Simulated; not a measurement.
Relaxation of a periodic cell of 47 atoms, GaSi$_{14}$O$_{32}$ (host SiO2, host structure C2/c, dopant Ga, one Si atom removed), cell charge -2, to a largest force component of 0.03 eV/Å in at most 60 steps.

Computed with an electronic-structure code, DFT PBE-D3(BJ), scalar-relativistic, plane waves, PAW. Settings: PAW set soft_1, cutoff 420 eV, k mesh 1x1x2, gaussian smearing 0.05 eV, spin collinear.

```xyz
47
Lattice="0.1318 6.1230 6.1202 0.1318 -6.1230 6.1202 7.0042 0.0000 0.0000" Properties=species:S:1:pos:R:3
Si 0.770 1.717 2.629
Si 6.089 -1.717 5.689
Si 2.864 -1.717 3.491
Si 3.669 1.132 3.330
Si 5.284 1.132 5.850
Si 6.969 -1.132 2.790
Ga 4.681 7.840 6.551
O 1.883 3.062 6.120
O 0.066 3.062 3.060
O 0.974 -4.398 4.590
O 2.791 -1.725 7.650
O 6.846 1.481 5.682
O 2.107 1.481 3.498
O 3.924 4.642 6.558
O 1.527 -1.481 2.622
O 4.208 1.830 1.990
O 1.243 -4.293 7.191
O 6.430 -1.830 4.131
O 2.523 -1.830 5.050
O 6.783 0.454 2.888
O 5.672 -5.669 6.292
O 3.855 -0.454 3.232
O 5.098 -0.454 5.948
Si 1.179 1.717 6.551
Si 4.404 1.717 8.749
Si 2.587 4.406 5.689
Si 6.498 -1.717 9.611
Si 0.298 1.132 9.450
Si 1.782 -4.991 5.850
Si 3.599 -1.132 8.910
Si 1.984 -1.132 6.390
O 5.385 -3.062 6.120
O 3.568 -3.062 3.060
O 4.476 1.725 4.590
O 6.293 4.398 7.650
O 3.344 -4.642 5.682
O 5.741 1.481 9.618
O 0.422 -1.481 6.558
O 5.161 -1.481 8.742
O 0.838 1.830 8.110
O 4.745 1.830 7.191
O 3.060 -1.830 10.251
O 6.025 4.293 5.050
O 3.413 0.454 9.008
O 2.170 0.454 6.292
O 0.485 -0.454 9.352
O 1.596 5.669 5.948
```

Where does it end, and by what steps?

The run converged. Limits of this set-up: coarse k mesh, a small cell, in which the defect meets its images, charged cell in a uniform background, uncorrected. After 12 steps the energy has fallen by 4.313 eV; O21 moved furthest, 0.64 Å. The start is strongly strained (largest force component 10 eV/Å).

| step | energy less start (eV) | largest force component (eV/Å) | accepted |
| --- | --- | --- | --- |
| 0 | 0.0000 | 9.524 | yes |
| 1 | -2.6706 | 3.955 | yes |
| 2 | -3.8019 | 1.166 | yes |
| 3 | -4.1268 | 0.850 | yes |
| 4 | -4.2248 | 0.304 | yes |
| 5 | -4.2352 | 0.342 | yes |
| 6 | -4.2887 | 0.227 | yes |
| 7 | -4.2964 | 0.096 | yes |
| 8 | -4.2904 | 0.340 | no |
| 9 | -4.3054 | 0.062 | yes |
| 10 | -4.3095 | 0.066 | yes |
| 11 | -4.2865 | 0.310 | no |
| 12 | -4.3133 | 0.029 | yes |

```xyz
47
Lattice="0.1318 6.1230 6.1202 0.1318 -6.1230 6.1202 7.0042 0.0000 0.0000" Properties=species:S:1:pos:R:3
Si 0.784 1.747 2.637
Si 6.074 -1.756 5.706
Si 2.800 -1.687 3.480
Si 3.666 1.130 3.359
Si 5.299 1.150 5.867
Si 6.886 -1.067 2.721
Ga 4.810 7.434 6.462
O 2.016 3.044 6.153
O 0.123 3.134 3.068
O 0.903 -4.347 4.622
O 2.779 -1.770 7.646
O 6.877 1.500 5.670
O 2.072 1.444 3.580
O 3.832 5.001 6.700
O 1.502 -1.341 2.583
O 4.180 1.787 2.029
O 1.341 -4.307 7.197
O 6.491 -1.749 4.137
O 2.425 -1.862 5.048
O 6.710 0.557 2.876
O 6.177 -6.044 6.183
O 3.875 -0.487 3.382
O 5.085 -0.460 5.958
Si 1.202 1.741 6.563
Si 4.347 1.713 8.770
Si 2.690 4.440 5.705
Si 6.454 -1.674 9.672
Si 0.254 1.168 9.479
Si 1.809 -5.008 5.808
Si 3.626 -1.172 8.885
Si 1.956 -1.146 6.406
O 5.468 -3.135 6.092
O 3.436 -3.071 3.006
O 4.455 1.753 4.639
O 6.188 4.423 7.630
O 3.324 -4.715 5.419
O 5.680 1.494 9.665
O 0.385 -1.408 6.620
O 5.199 -1.435 8.640
O 0.799 1.871 8.128
O 4.772 1.832 7.221
O 3.120 -1.880 10.238
O 5.819 4.320 5.066
O 3.358 0.435 8.951
O 2.195 0.466 6.332
O 0.483 -0.430 9.367
O 1.578 5.619 5.890
```

Whether the end is a true minimum wasn't checked by a vibrational analysis.

Time of the run: 2.1 min on 4 threads of Arm Neoverse V2 (shared host), peak memory 1.8 GiB.
